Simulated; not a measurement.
**CdTe: single points about a listed cell**

Aim: see how energy, forces, stress and gap of CdTe answer to further strains and shifts, swapped elements. Nothing is relaxed unless a step says so.

Program: an electronic-structure code. Level of theory: DFT PBEsol, scalar-relativistic, plane waves, PAW. These are calculated values, not measurements.

**1. The starting structure**

It takes space group Cmcm (No. 63, orthorhombic). Conventional cell: a = 6.131 Å, b = 6.189 Å, c = 6.091 Å, α = 90.00°, β = 90.00°, γ = 90.00°. Cd (site symmetry m2m) is surrounded by 6 Te at 3.03 to 3.16 Å. Around Te (site symmetry m2m) lie 6 Cd at 3.03 to 3.16 Å.

As a file:

```
CELL_PARAMETERS angstrom
3.06529 -3.09461 0.00000
3.06529 3.09461 0.00000
0.00000 0.00000 6.09065
ATOMIC_POSITIONS crystal
Cd 0.27703 0.72297 0.75000
Cd 0.72297 0.27703 0.25000
Te 0.76614 0.23386 0.75000
Te 0.23386 0.76614 0.25000
```

The structure comes from the Materials Project (structure only).

**2. A distortion of lower symmetry**

The change: strain xx, yy, zz, yz, xz, xy = -5.2, -2.4, -2.0, +1.2, -0.3, -0.1 %; atoms moved by 0.03 Å root mean square, at most 0.04 Å.

Contents of input.yaml:

```yaml
crystal:
  lattice:
    - [2.9102598531, -3.025371618, -0.0467500604]
    - [2.9014092713, 3.0166048858, 0.0253543293]
    - [-0.0212563755, 0.0709560958, 5.9673772035]
  atoms:
    - { symbol: Cd, position: [0.2739019777, 0.7237099946, 0.7547761717] }
    - { symbol: Cd, position: [0.7256848687, 0.2778254016, 0.2480872327] }
    - { symbol: Te, position: [0.7613347893, 0.2300722256, 0.7452714422] }
    - { symbol: Te, position: [0.2390783644, 0.7683923782, 0.2518651534] }
basis:
  ecutwfc: 420
kpoints:
  mp_grid: { grid: [10, 10, 6] }
hamiltonian:
  xc: pbesol
scf:
  occupations: { method: gaussian, width: 0.1 }
output:
  forces: true
  stress: true
  eigenvalues: true
```

The run is started by

```
> dft run input.yaml --threads 1 --pin off --max-ram 1331MiB --backend cpu --events-out ev --progress --plain --runs-dir out
```

The program printed, shortened:

```text
Warning: RAYON_NUM_THREADS=1 ignored (pool sized by the plan → 1); use --threads N
[...]
Pseudopotentials: kind: paw
Pseudopotential: Cd, paw, valence charge 20, recommended cutoff 420 eV (normal), Cd.paw
Pseudopotential: Te, paw, valence charge 16, recommended cutoff 420 eV (normal), Te.paw
Functional definition: PBEsol
[...]
Crystal: 4 atoms, lattice volume = 104.753 Å³
Basis set: ecut = 420 eV, 2015 PW (Γ), exchange–correlation on 60×60×80 points (8 copies of the dense FFT grid, shifted against one another)
Bands: 44, of which v1, the nominal top of the filled ones, is band 36 counted from 1 (35 counted from 0)
Symmetry: 1 space group operations
Space group: P1 (ITA 1), of the structure as read, at distance tolerance 4.7e-5 Å
k-points: 304 of 600 (time reversal used)
[...]
SCF iter   1: F=—  HF=-30172.160301 eV  |F-HF|=—  |Δ(HF+E_count)|=         —  Δρ=4.84e-3  dr2=2.69e-2  ethr=1.77e-3  ⟨swp⟩=7.5  Hψ=52934  notcnv=0  defer=150
[...]
SCF iter   6: F=-30172.150815 eV  HF=-30172.150815 eV  |F-HF|=6.09e-8  |Δ(HF+E_count)|=   4.08e-7  Δρ=7.14e-6  dr2=8.82e-8  ethr=1.39e-10  ⟨swp⟩=10.4  Hψ=62725  notcnv=0
[...]
SCF converged after 6 iterations
Free energy (F): -30172.150815 eV
[...]
E sigma→0 (E₀):  -30172.145692 eV
Entropy (-TS):   -0.010246 eV (-2.562 meV/atom)
Fermi energy:    11.296512 eV
[...]
--- Forces (eV/Å), atoms counted from 1 ---
  atom   1  Cd    -0.07275403     0.04999287    -0.01263918
  atom   2  Cd     0.05174573    -0.06644352    -0.03930689
  atom   3  Te     0.10486049    -0.00860717     0.09565122
  atom   4  Te    -0.08385787     0.02506079    -0.04369742
[...]
--- Stress (GPa, compression-positive) ---
        3.587634       0.061462       0.114953
        0.061462       0.869938      -0.399164
        0.114953      -0.399163       1.348039
  P = ⅓ Tr σ = 1.9352 GPa (19.352 kbar)
--- Band table (eV; the first three rows and the last of 304) ---
[...]
```

It took 3.2 min on 1 thread of an x86-64 CPU, shared host; peak memory 1.1 GiB.

**3. Substitution of an element, cell strained: Cd → Hg, first probe**

The change: Hg takes all sites of Cd, and lengths are scaled by 0.974 as a first guess of the size; strain xx, yy, zz, yz, xz, xy = -2.5, -1.2, -0.8, +0.0, +0.0, +0.0 %; atoms moved by 0.10 Å root mean square, at most 0.14 Å.

Contents of input.yaml:

```yaml
crystal:
  lattice:
    - [2.9110382524, -2.9782042948, 0.0]
    - [2.9110382524, 2.9782042948, 0.0]
    - [0.0, 0.0, 5.8848753049]
  atoms:
    - { symbol: Hg, position: [0.2773902724, 0.7226097276, 0.75] }
    - { symbol: Hg, position: [0.7226097276, 0.2773902724, 0.25] }
    - { symbol: Te, position: [0.743290208, 0.256709792, 0.75] }
    - { symbol: Te, position: [0.256709792, 0.743290208, 0.25] }
basis:
  ecutwfc: 420
kpoints:
  mp_grid: { grid: [4, 4, 4] }
hamiltonian:
  xc: pbesol
scf:
  occupations: { method: gaussian, width: 0.1 }
output:
  forces: true
  stress: true
  eigenvalues: true
```

The run is started by

```
> dft run input.yaml --threads 1 --pin off --max-ram 1331MiB --backend cpu --events-out ev --progress --plain --runs-dir out
```

The program printed, shortened:

```text
Warning: RAYON_NUM_THREADS=1 ignored (pool sized by the plan → 1); use --threads N
[...]
[... 1 set-up line as earlier in the session ...]
Pseudopotential: Hg, paw, valence charge 20, recommended cutoff 420 eV (normal), Hg.paw
[... 2 set-up lines as earlier in the session ...]
[...]
Crystal: 4 atoms, lattice volume = 102.040 Å³
Basis set: ecut = 420 eV, 1951 PW (Γ), exchange–correlation on 60×60×80 points (8 copies of the dense FFT grid, shifted against one another)
Bands: 44, of which v1, the nominal top of the filled ones, is band 36 counted from 1 (35 counted from 0)
Symmetry: 8 space group operations
Space group: Cmcm (ITA 63), of the structure as read, at distance tolerance 4.7e-5 Å
k-points: 21 of 64
[...]
SCF iter   1: F=—  HF=-41138.912360 eV  |F-HF|=—  |Δ(HF+E_count)|=         —  Δρ=3.13e-3  dr2=8.39e-3  ethr=1.77e-3  ⟨swp⟩=7.8  Hψ=3759  notcnv=0  defer=10
[...]
SCF iter   6: F=-41138.909083 eV  HF=-41138.909083 eV  |F-HF|=1.21e-8  |Δ(HF+E_count)|=   1.50e-7  Δρ=6.11e-6  dr2=2.85e-8  ethr=1.39e-10  ⟨swp⟩=10.2  Hψ=4438  notcnv=0
[...]
SCF converged after 6 iterations
Free energy (F): -41138.909083 eV
[...]
E sigma→0 (E₀):  -41138.904258 eV
Entropy (-TS):   -0.009649 eV (-2.412 meV/atom)
Fermi energy:    13.096746 eV
[...]
--- Forces (eV/Å), atoms counted from 1 ---
  atom   1  Hg     0.00000000     0.64030346     0.00000000
  atom   2  Hg     0.00000000    -0.64030346     0.00000000
  atom   3  Te     0.00000000    -0.61869538     0.00000000
  atom   4  Te     0.00000000     0.61869538     0.00000000
[...]
--- Stress (GPa, compression-positive) ---
        5.058810       0.000000       0.000000
        0.000000       7.914195       0.000000
        0.000000       0.000000       4.564470
  P = ⅓ Tr σ = 5.8458 GPa (58.458 kbar)
--- Band table (eV; the first three rows and the last of 21) ---
[...]
```

It took 8.8 s on 1 thread of an x86-64 CPU, shared host; peak memory 0.41 GiB.

**4. One element swapped, cell strained: Cd → Hg**

Changes to input.yaml since step 3:

```diff
@@ -13,3 +13,3 @@
 kpoints:
-  mp_grid: { grid: [4, 4, 4] }
+  mp_grid: { grid: [10, 10, 8] }
 hamiltonian:
```

The run is started by

```
> dft run input.yaml --threads 1 --pin off --max-ram 1331MiB --backend cpu --events-out ev --progress --plain --runs-dir out
```

The program printed, shortened:

```text
Warning: RAYON_NUM_THREADS=1 ignored (pool sized by the plan → 1); use --threads N
[...]
[... 4 set-up lines as earlier in the session ...]
[...]
Crystal: 4 atoms, lattice volume = 102.040 Å³
Basis set: ecut = 420 eV, 1951 PW (Γ), exchange–correlation on 60×60×80 points (8 copies of the dense FFT grid, shifted against one another)
Bands: 44, of which v1, the nominal top of the filled ones, is band 36 counted from 1 (35 counted from 0)
[... 2 set-up lines as earlier in the session ...]
k-points: 155 of 800
[...]
SCF iter   1: F=—  HF=-41139.099543 eV  |F-HF|=—  |Δ(HF+E_count)|=         —  Δρ=3.58e-3  dr2=1.48e-2  ethr=1.77e-3  ⟨swp⟩=7.4  Hψ=27505  notcnv=0  defer=97
[...]
SCF iter   6: F=-41139.093806 eV  HF=-41139.093806 eV  |F-HF|=4.44e-10  |Δ(HF+E_count)|=   1.06e-7  Δρ=7.59e-6  dr2=2.81e-8  ethr=1.39e-10  ⟨swp⟩=10.5  Hψ=33757  notcnv=0
[...]
SCF converged after 6 iterations
Free energy (F): -41139.093806 eV
[...]
E sigma→0 (E₀):  -41139.089478 eV
Entropy (-TS):   -0.008658 eV (-2.164 meV/atom)
Fermi energy:    12.953162 eV
[...]
--- Forces (eV/Å), atoms counted from 1 ---
  atom   1  Hg     0.00000000     0.70944800     0.00000000
  atom   2  Hg     0.00000000    -0.70944800     0.00000000
  atom   3  Te     0.00000000    -0.82266985     0.00000000
  atom   4  Te     0.00000000     0.82266985     0.00000000
[...]
--- Stress (GPa, compression-positive) ---
        4.940733       0.000000       0.000000
        0.000000       6.435251       0.000000
        0.000000       0.000000       4.114229
  P = ⅓ Tr σ = 5.1634 GPa (51.634 kbar)
--- Band table (eV; the first three rows and the last of 155) ---
[...]
```

Run time: 58 s. Hardware: 1 thread of an x86-64 CPU, shared host; peak memory 0.71 GiB.

**5. Results**

| step | case | energy (meV/atom) | pressure (GPa) | largest force (eV/Å) | gap on the mesh (eV) |
| --- | --- | --- | --- | --- | --- |
| 2 | a distortion of lower symmetry | +0.0 | 1.9 | 0.14 | 0.00 |
| 4 | one element swapped, cell strained: Cd → Hg | n/a | 5.2 | 0.82 | 0.00 |

Energies are counted from step 2, with the smearing taken to zero. Other atoms or functionals have another zero of energy (n/a). A gap of 0.00 means none on the mesh at this level.

**Reading.** The runs treat Hg, Te without spin-orbit coupling.
